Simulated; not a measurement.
# Molecular dynamics of Cs₇In₂Sb₂Cl₂₄

Input file:

```yaml
accuracy: low
crystal:
  lattice:
    - [-7.830497, -7.830497, 0.0]
    - [7.830497, -7.830497, 0.0]
    - [0.0, 0.0, 10.885613]
  atoms:
    - { symbol: Cs, position: [0.25, 0.75, 0.781364] }
    - { symbol: Cs, position: [0.25, 0.25, 0.218636] }
    - { symbol: Cs, position: [0.25, 0.75, 0.218636] }
    - { symbol: In, position: [0.5, 0.5, 0.0] }
    - { symbol: Sb, position: [0.0, 0.5, 0.5] }
    - { symbol: Cl, position: [0.5, 0.5, 0.760582] }
    - { symbol: Cl, position: [0.0, 0.5, 0.273961] }
    - { symbol: Cl, position: [0.777845, 0.5, 0.5] }
    - { symbol: Cl, position: [0.263926, 0.5, 0.0] }
    - { symbol: Cl, position: [0.0, 0.722155, 0.5] }
    - { symbol: Cl, position: [0.0, 0.236074, 0.0] }
    - { symbol: Cl, position: [0.5, 0.5, 0.239418] }
    - { symbol: Cl, position: [0.0, 0.5, 0.726039] }
    - { symbol: Cl, position: [0.222155, 0.5, 0.5] }
    - { symbol: Cl, position: [0.736074, 0.5, 0.0] }
    - { symbol: Cl, position: [0.0, 0.277845, 0.5] }
    - { symbol: Cl, position: [0.0, 0.763926, 0.0] }
    - { symbol: Cs, position: [0.75, 0.25, 0.781364] }
    - { symbol: Cs, position: [0.75, 0.75, 0.218636] }
    - { symbol: Cs, position: [0.75, 0.25, 0.218636] }
    - { symbol: Cs, position: [0.75, 0.75, 0.781364] }
    - { symbol: In, position: [0.0, 0.0, 0.0] }
    - { symbol: Sb, position: [0.5, 0.0, 0.5] }
    - { symbol: Cl, position: [0.0, 0.0, 0.760582] }
    - { symbol: Cl, position: [0.5, 0.0, 0.273961] }
    - { symbol: Cl, position: [0.277845, 0.0, 0.5] }
    - { symbol: Cl, position: [0.763926, 0.0, 0.0] }
    - { symbol: Cl, position: [0.5, 0.222155, 0.5] }
    - { symbol: Cl, position: [0.5, 0.736074, 0.0] }
    - { symbol: Cl, position: [0.0, 0.0, 0.239418] }
    - { symbol: Cl, position: [0.5, 0.0, 0.726039] }
    - { symbol: Cl, position: [0.722155, 0.0, 0.5] }
    - { symbol: Cl, position: [0.236074, 0.0, 0.0] }
    - { symbol: Cl, position: [0.5, 0.777845, 0.5] }
    - { symbol: Cl, position: [0.5, 0.263926, 0.0] }
basis:
  ecutwfc: 420.0
kpoints:
  mp_grid: { grid: [1, 1, 1] }
hamiltonian:
  xc: pbesol
scf:
  occupations: { method: fermi_dirac, width: 0.05 }
  lower_state_search: "off"
md:
  timestep: 2
  n_steps: 250
  ensemble: nve
  temperature: 1400.0
  initial_velocities: maxwell_boltzmann
  seed: 778327
```

Launched with:

```bash
$ dft run input.yaml --threads 4 --pin off --max-ram 10240MiB --backend cpu --events-out ev --progress --plain --runs-dir out
```

It starts from an unrelaxed structure (largest force component 0.75 eV/Å).

Output, in part (step lines):

```
md step     0: t =     0.00 fs  T =  1400.0 K  F+E_penalty+E_count = -88472.53293490 eV  E_kin = 6.152776 eV  conserved = -88466.38015895 eV  (14 SCF iters)
md step     1: t =     2.00 fs  T =  1403.7 K  F+E_penalty+E_count = -88472.54935820 eV  E_kin = 6.169160 eV  conserved = -88466.38019799 eV  (13 SCF iters)
md step     2: t =     4.00 fs  T =  1404.4 K  F+E_penalty+E_count = -88472.55256302 eV  E_kin = 6.172279 eV  conserved = -88466.38028390 eV  (13 SCF iters)
md step     3: t =     6.00 fs  T =  1401.9 K  F+E_penalty+E_count = -88472.54133433 eV  E_kin = 6.160927 eV  conserved = -88466.38040754 eV  (13 SCF iters)
md step     4: t =     8.00 fs  T =  1395.6 K  F+E_penalty+E_count = -88472.51399154 eV  E_kin = 6.133437 eV  conserved = -88466.38055485 eV  (13 SCF iters)
md step     5: t =    10.00 fs  T =  1385.2 K  F+E_penalty+E_count = -88472.46859135 eV  E_kin = 6.087884 eV  conserved = -88466.38070777 eV  (6 SCF iters)
md step     6: t =    12.00 fs  T =  1370.3 K  F+E_penalty+E_count = -88472.40319670 eV  E_kin = 6.022352 eV  conserved = -88466.38084432 eV  (4 SCF iters)
md step     7: t =    14.00 fs  T =  1350.5 K  F+E_penalty+E_count = -88472.31620488 eV  E_kin = 5.935265 eV  conserved = -88466.38094007 eV  (4 SCF iters)
[... lines left out ...]
```

The steps, from the saved trajectory:

| time (fs) | T (K) | potential energy less start (eV) | conserved less start (meV/atom) |
| --- | --- | --- | --- |
| 0 | 1400 | 0.000 | 0.00 |
| 16 | 1326 | 0.326 | -0.02 |
| 32 | 1021 | 1.666 | 0.06 |
| 48 | 958 | 1.941 | 0.02 |
| 64 | 972 | 1.883 | 0.00 |
| 80 | 860 | 2.376 | 0.03 |
| 96 | 809 | 2.598 | 0.02 |
| 112 | 789 | 2.684 | 0.02 |
| 128 | 786 | 2.699 | 0.03 |
| 144 | 842 | 2.452 | 0.00 |
| 160 | 799 | 2.640 | 0.01 |
| 176 | 674 | 3.190 | 0.01 |
| 192 | 564 | 3.677 | 0.04 |
| 208 | 616 | 3.447 | 0.02 |
| 224 | 686 | 3.140 | 0.01 |
| 240 | 667 | 3.223 | 0.02 |
| 256 | 687 | 3.132 | 0.03 |
| 272 | 793 | 2.670 | 0.02 |
| 288 | 879 | 2.290 | 0.00 |
| 304 | 838 | 2.470 | 0.01 |
| 320 | 727 | 2.960 | 0.02 |
| 336 | 643 | 3.329 | 0.04 |
| 352 | 681 | 3.161 | 0.02 |
| 368 | 703 | 3.063 | 0.00 |
| 384 | 648 | 3.308 | 0.04 |
| 400 | 710 | 3.032 | 0.02 |
| 416 | 789 | 2.686 | 0.01 |
| 432 | 774 | 2.750 | 0.01 |
| 448 | 724 | 2.971 | 0.03 |
| 464 | 722 | 2.980 | 0.00 |
| 480 | 657 | 3.269 | 0.04 |
| 496 | 726 | 2.961 | 0.01 |

The run went to its last step. The conserved energy stayed within 0.069 meV per atom of its start (net change 0.012 meV per atom), so the integration is sound. Over the second half the temperature averaged 0.52 of the 1400 K drawn at the start: a run that starts near a minimum puts about half its kinetic energy into the potential. A run of 0.5 ps of so small a system gives no equilibrium averages. Limits of this set-up: coarse k mesh, odd electron count without spin, a small cell, in which the defect meets its images, a typed lattice constant that wasn't relaxed here, low accuracy level.

Mean squared displacements from the first frame to the last, about the centre of mass: Cs 0.94 Å², In 0.30 Å², Sb 0.42 Å², Cl 0.92 Å².

Last frame:

```xyz
35
Lattice="-7.8305 -7.8305 0.0000 7.8305 -7.8305 0.0000 0.0000 0.0000 10.8856" Properties=species:S:1:pos:R:3
Cs 2.987 -7.194 7.709
Cs 0.504 -4.042 1.924
Cs 3.756 -8.588 2.043
In -0.178 -7.830 0.217
Sb 4.330 -4.378 5.265
Cl -0.536 -7.756 8.421
Cl 4.804 -5.062 3.063
Cl -1.428 -10.867 5.260
Cl 2.015 -6.707 -0.253
Cl 5.744 -6.126 6.254
Cl 2.301 -1.486 0.294
Cl 0.046 -8.017 2.617
Cl 3.861 -3.814 7.592
Cl 2.364 -5.769 5.133
Cl -2.193 -9.472 0.360
Cl 3.346 -2.679 4.114
Cl 5.433 -5.502 0.316
Cs -4.370 -7.095 9.113
Cs 0.425 -12.454 2.615
Cs -3.240 -7.666 2.709
Cs -0.669 -11.037 8.819
In -0.487 -0.118 -0.527
Sb -3.526 -3.661 5.892
Cl -0.013 0.186 7.769
Cl -2.834 -4.133 3.654
Cl -2.153 -1.690 5.826
Cl -6.868 -5.996 -0.077
Cl -1.806 -4.923 6.959
Cl 1.015 -10.113 0.656
Cl -0.475 -0.632 1.856
Cl -4.534 -3.168 7.932
Cl -5.074 -5.590 5.557
Cl -2.376 -1.544 -0.858
Cl 2.612 -10.140 4.864
Cl -1.592 -5.630 0.243
```

Run time: 20 min on 4 threads of Arm Neoverse V1 (shared host), peak memory 1.4 GiB.
